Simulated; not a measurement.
# K: single points about a listed cell, part 2 of 2

Aim: see how energy, forces, stress and gap of K answer to random distortions, further strains and shifts, distortions that keep the symmetry, other functionals. Nothing is relaxed unless a step says so.

DFT PBE, scalar-relativistic, plane waves, PAW.

### Step 7. A distortion that keeps the symmetry

Against the listed cell: strain xx, yy, zz, yz, xz, xy = -1.2, -1.2, -1.2, +0.0, +0.0, +0.0 %.

File input.yaml:

```yaml
crystal:
  lattice:
    - [4.2595331996, 0.0, 0.0]
    - [0.0, 4.2595331996, 0.0]
    - [0.0, 0.0, 4.2595331996]
  atoms:
    - { symbol: K, position: [0.0, 0.0, 0.0] }
basis:
  ecutwfc: 420
kpoints:
  mp_grid: { grid: [10, 10, 10] }
hamiltonian:
  xc: pbe
scf:
  occupations: { method: gaussian, width: 0.1 }
output:
  forces: true
  stress: true
  eigenvalues: true
  populations: true
```

Command:

```bash
$ dft run input.yaml --threads 1 --pin off --max-ram 1331MiB --backend cpu --events-out ev --progress --plain --runs-dir out
```

Standard output, shortened:

```text
Warning: RAYON_NUM_THREADS=1 ignored (pool sized by the plan → 1); use --threads N
[...]
Pseudopotentials: kind: paw
Pseudopotential: K, paw, valence charge 9, recommended cutoff 420 eV (normal), K.paw
Functional definition: PBE
[...]
Crystal: 1 atoms, lattice volume = 77.283 Å³
Basis set: ecut = 420 eV, 1503 PW (Γ), exchange–correlation on 60×60×60 points (8 copies of the dense FFT grid, shifted against one another)
Bands: 9, of which v1, the nominal top of the filled ones, is band 5 counted from 1 (4 counted from 0)
Symmetry: 48 space group operations
Space group: Pm-3m (ITA 221), of the structure as read, at distance tolerance 4.3e-5 Å
k-points: 56 of 1000
[...]
SCF iter   1: F=—  HF=-1537.681394 eV  |F-HF|=—  |Δ(HF+E_count)|=         —  Δρ=4.38e-4  dr2=1.54e-4  ethr=1.77e-3  ⟨swp⟩=5.3  Hψ=3677  notcnv=0
[...]
SCF iter   7: F=-1537.681207 eV  HF=-1537.681207 eV  |F-HF|=3.24e-9  |Δ(HF+E_count)|=   1.45e-7  Δρ=2.55e-6  dr2=4.20e-9  ethr=1.11e-9  ⟨swp⟩=3.6  Hψ=2023  notcnv=0
[...]
SCF converged after 7 iterations
Free energy (F): -1537.681207 eV
[...]
E sigma→0 (E₀):  -1537.679041 eV
Entropy (-TS):   -0.004330 eV (-4.330 meV/atom)
Fermi energy:    1.635491 eV
[...]
--- Forces (eV/Å), atoms counted from 1 ---
  atom   1  K      0.00000000     0.00000000     0.00000000
[...]
--- Stress (GPa, compression-positive) ---
        0.072936      -0.000000       0.000000
       -0.000000       0.072936       0.000000
        0.000000       0.000000       0.072936
  P = ⅓ Tr σ = 0.0729 GPa (0.729 kbar)
--- Band table (eV; the first three rows and the last of 56) ---
  k-point 0: bands = ["-30.7340", "-14.1727", "-14.1727", "-14.1727", "-0.5025", "4.4870", "4.4870", "7.7410", "7.7410"]
[...]
--- Löwdin populations: 1 site ---
  site symbol       q [e]
     0      K      8.9480
  spilling = 0.005778 (of n_electrons = 9.000000)
```

It took 3.3 s on 1 thread of an Arm CPU, shared host; peak memory 0.31 GiB.

Site by site:

```tsv
atom	Löwdin electrons
K1	8.95
```

### Step 8. A change within the space group


Edit input.yaml of step 7 so:

```diff
@@ -2,5 +2,5 @@
   lattice:
-    - [4.2595331996, 0.0, 0.0]
-    - [0.0, 4.2595331996, 0.0]
-    - [0.0, 0.0, 4.2595331996]
+    - [4.3327675666, 0.0, 0.0]
+    - [0.0, 4.3327675666, 0.0]
+    - [0.0, 0.0, 4.3327675666]
   atoms:
@@ -19,2 +19 @@
   eigenvalues: true
-  populations: true
```

Command:

```bash
$ dft run input.yaml --threads 1 --pin off --max-ram 1331MiB --backend cpu --events-out ev --progress --plain --runs-dir out
```

Standard output, shortened:

```text
Warning: RAYON_NUM_THREADS=1 ignored (pool sized by the plan → 1); use --threads N
[...]
[... 3 set-up lines as earlier in the session ...]
[...]
Crystal: 1 atoms, lattice volume = 81.339 Å³
Basis set: ecut = 420 eV, 1575 PW (Γ), exchange–correlation on 60×60×60 points (8 copies of the dense FFT grid, shifted against one another)
Bands: 9, of which v1, the nominal top of the filled ones, is band 5 counted from 1 (4 counted from 0)
[... 2 set-up lines as earlier in the session ...]
k-points: 56 of 1000
[...]
SCF iter   1: F=—  HF=-1537.681287 eV  |F-HF|=—  |Δ(HF+E_count)|=         —  Δρ=4.41e-4  dr2=1.54e-4  ethr=1.77e-3  ⟨swp⟩=5.4  Hψ=3667  notcnv=0
[...]
SCF iter   7: F=-1537.681191 eV  HF=-1537.681191 eV  |F-HF|=1.89e-8  |Δ(HF+E_count)|=   3.31e-7  Δρ=5.75e-6  dr2=2.35e-8  ethr=1.11e-9  ⟨swp⟩=3.2  Hψ=2093  notcnv=0
[...]
SCF converged after 7 iterations
Free energy (F): -1537.681191 eV
[...]
E sigma→0 (E₀):  -1537.678999 eV
Entropy (-TS):   -0.004383 eV (-4.383 meV/atom)
Fermi energy:    1.437585 eV
[...]
--- Forces (eV/Å), atoms counted from 1 ---
  atom   1  K      0.00000000    -0.00000000     0.00000000
[...]
--- Stress (GPa, compression-positive) ---
       -0.068438      -0.000000       0.000000
       -0.000000      -0.068438       0.000000
       -0.000000       0.000000      -0.068438
  P = ⅓ Tr σ = -0.0684 GPa (-0.684 kbar)
--- Band table (eV; the first three rows and the last of 56) ---
  k-point 0: bands = ["-30.9477", "-14.3914", "-14.3914", "-14.3914", "-0.6281", "4.2835", "4.2835", "7.4392", "7.4392"]
[...]
```

Wall time 2.7 s (1 thread of an Arm CPU, shared host); peak memory 0.31 GiB.

### Step 9. A change within a subgroup

What differs from the listed cell: strain xx, yy, zz, yz, xz, xy = +6.9, +6.9, +0.9, +0.0, +0.0, +0.0 %.

File input.yaml:

```yaml
crystal:
  lattice:
    - [4.6087650071, 0.0, 0.0]
    - [0.0, 4.6087650071, 0.0]
    - [0.0, 0.0, 4.3501386377]
  atoms:
    - { symbol: K, position: [0.0, 0.0, 0.0] }
basis:
  ecutwfc: 420
kpoints:
  mp_grid: { grid: [8, 8, 8] }
hamiltonian:
  xc: pbe
scf:
  occupations: { method: gaussian, width: 0.1 }
output:
  forces: true
  stress: true
  eigenvalues: true
```

Command:

```bash
$ dft run input.yaml --threads 1 --pin off --max-ram 1331MiB --backend cpu --events-out ev --progress --plain --runs-dir out
```

Standard output, shortened:

```text
Warning: RAYON_NUM_THREADS=1 ignored (pool sized by the plan → 1); use --threads N
[...]
[... 3 set-up lines as earlier in the session ...]
[...]
Crystal: 1 atoms, lattice volume = 92.400 Å³
Basis set: ecut = 420 eV, 1823 PW (Γ), exchange–correlation on 64×64×60 points (8 copies of the dense FFT grid, shifted against one another)
Bands: 9, of which v1, the nominal top of the filled ones, is band 5 counted from 1 (4 counted from 0)
Symmetry: 16 space group operations
Space group: P4/mmm (ITA 123), of the structure as read, at distance tolerance 4.5e-5 Å
k-points: 75 of 512
[...]
SCF iter   1: F=—  HF=-1537.665847 eV  |F-HF|=—  |Δ(HF+E_count)|=         —  Δρ=4.57e-4  dr2=1.96e-4  ethr=1.77e-3  ⟨swp⟩=5.6  Hψ=4984  notcnv=0
[...]
SCF iter   6: F=-1537.665909 eV  HF=-1537.665910 eV  |F-HF|=5.65e-8  |Δ(HF+E_count)|=   2.53e-7  Δρ=9.29e-6  dr2=7.12e-8  ethr=1.11e-9  ⟨swp⟩=3.1  Hψ=2657  notcnv=0
[...]
SCF converged after 6 iterations
Free energy (F): -1537.665909 eV
[...]
E sigma→0 (E₀):  -1537.664764 eV
Entropy (-TS):   -0.002292 eV (-2.292 meV/atom)
Fermi energy:    0.945100 eV
[...]
--- Forces (eV/Å), atoms counted from 1 ---
  atom   1  K     -0.00000000     0.00000000     0.00000000
[...]
--- Stress (GPa, compression-positive) ---
       -0.442629       0.000000       0.000000
        0.000000      -0.442629       0.000000
        0.000000       0.000000      -0.045008
  P = ⅓ Tr σ = -0.3101 GPa (-3.101 kbar)
--- Band table (eV; the first three rows and the last of 75) ---
  k-point 0: bands = ["-31.4524", "-14.9072", "-14.9072", "-14.8983", "-0.9044", "3.7275", "3.8599", "6.3987", "6.3987"]
[...]
```

It took 4.1 s on 1 thread of an Arm CPU, shared host; peak memory 0.34 GiB.

### Step 10. A change within a subgroup

The change: strain xx, yy, zz, yz, xz, xy = +1.9, +6.3, -1.2, +2.2, +0.0, +0.0 %.

File input.yaml:

```yaml
crystal:
  lattice:
    - [4.3931137194, 0.0, 0.0]
    - [0.0, 4.5836351449, 0.0942693116]
    - [0.0, 0.0942693116, 4.2568607271]
  atoms:
    - { symbol: K, position: [0.0, 0.0, 0.0] }
basis:
  ecutwfc: 420
kpoints:
  mp_grid: { grid: [8, 8, 10] }
hamiltonian:
  xc: pbe
scf:
  occupations: { method: gaussian, width: 0.1 }
output:
  forces: true
  stress: true
  eigenvalues: true
```

Command:

```bash
$ dft run input.yaml --threads 1 --pin off --max-ram 1331MiB --backend cpu --events-out ev --progress --plain --runs-dir out
```

Standard output, shortened:

```text
Warning: RAYON_NUM_THREADS=1 ignored (pool sized by the plan → 1); use --threads N
[...]
[... 3 set-up lines as earlier in the session ...]
[...]
Crystal: 1 atoms, lattice volume = 85.679 Å³
Basis set: ecut = 420 eV, 1671 PW (Γ), exchange–correlation on 60×64×60 points (8 copies of the dense FFT grid, shifted against one another)
Bands: 9, of which v1, the nominal top of the filled ones, is band 5 counted from 1 (4 counted from 0)
Symmetry: 4 space group operations
Space group: P2/m (ITA 10), of the structure as read, at distance tolerance 4.4e-5 Å
k-points: 210 of 640
[...]
SCF iter   1: F=—  HF=-1537.672549 eV  |F-HF|=—  |Δ(HF+E_count)|=         —  Δρ=4.51e-4  dr2=2.03e-4  ethr=1.77e-3  ⟨swp⟩=5.5  Hψ=14004  notcnv=0
[...]
SCF iter   6: F=-1537.672493 eV  HF=-1537.672493 eV  |F-HF|=7.68e-8  |Δ(HF+E_count)|=   4.98e-7  Δρ=1.12e-5  dr2=9.26e-8  ethr=1.11e-9  ⟨swp⟩=3.2  Hψ=7382  notcnv=0
[...]
SCF converged after 6 iterations
Free energy (F): -1537.672493 eV
[...]
E sigma→0 (E₀):  -1537.670097 eV
Entropy (-TS):   -0.004793 eV (-4.793 meV/atom)
Fermi energy:    1.227226 eV
[...]
--- Forces (eV/Å), atoms counted from 1 ---
  atom   1  K      0.00000000     0.00000000    -0.00000000
[...]
--- Stress (GPa, compression-positive) ---
       -0.202352      -0.000000      -0.000000
       -0.000000      -0.403527       0.075705
       -0.000000       0.075705       0.107983
  P = ⅓ Tr σ = -0.1660 GPa (-1.660 kbar)
--- Band table (eV; the first three rows and the last of 210) ---
  k-point 0: bands = ["-31.1597", "-14.6139", "-14.6058", "-14.6001", "-0.7462", "3.9881", "4.1570", "6.6561", "7.0348"]
[...]
```

Wall time 8.6 s (1 thread of an Arm CPU, shared host); peak memory 0.42 GiB.

### Step 11. Results

This closing draws on all 2 parts.

| step | case | energy (meV/atom) | pressure (GPa) | largest force (eV/Å) | gap on the mesh (eV) |
| --- | --- | --- | --- | --- | --- |
| 2 | functional and cell changed: PBEsol | n/a | 0.1 | 0.00 | 0.00 |
| 3 | a random distortion, cell strained | +0.0 | 0.2 | 0.00 | 0.00 |
| 4 | a distortion that keeps the symmetry | +0.9 | -0.1 | 0.00 | 0.00 |
| 5 | a change within the space group | -1.3 | 0.0 | 0.00 | 0.00 |
| 6 | a random distortion, cell strained | +4.1* | -0.3 | 0.00 | 0.00 |
| 7 | a distortion that keeps the symmetry | -1.0 | 0.1 | 0.00 | 0.00 |
| 8 | a change within the space group | -0.9 | -0.1 | 0.00 | 0.00 |
| 9 | a change within a subgroup | +13.3* | -0.3 | 0.00 | 0.00 |
| 10 | a change within a subgroup | +8.0* | -0.2 | 0.00 | 0.00 |

Energies are counted from step 3, with the smearing taken to zero; a star marks another k mesh, which can shift energies by itself, so starred rows don't rank against the others. Other atoms or functionals have another zero of energy (n/a). A gap of 0.00 means none on the mesh at this level.

**Reading.** With one atom in the cell, moving it shifts the whole crystal, so no force arises from that. The distorted cells of the listed formula and level show no gap on the mesh.
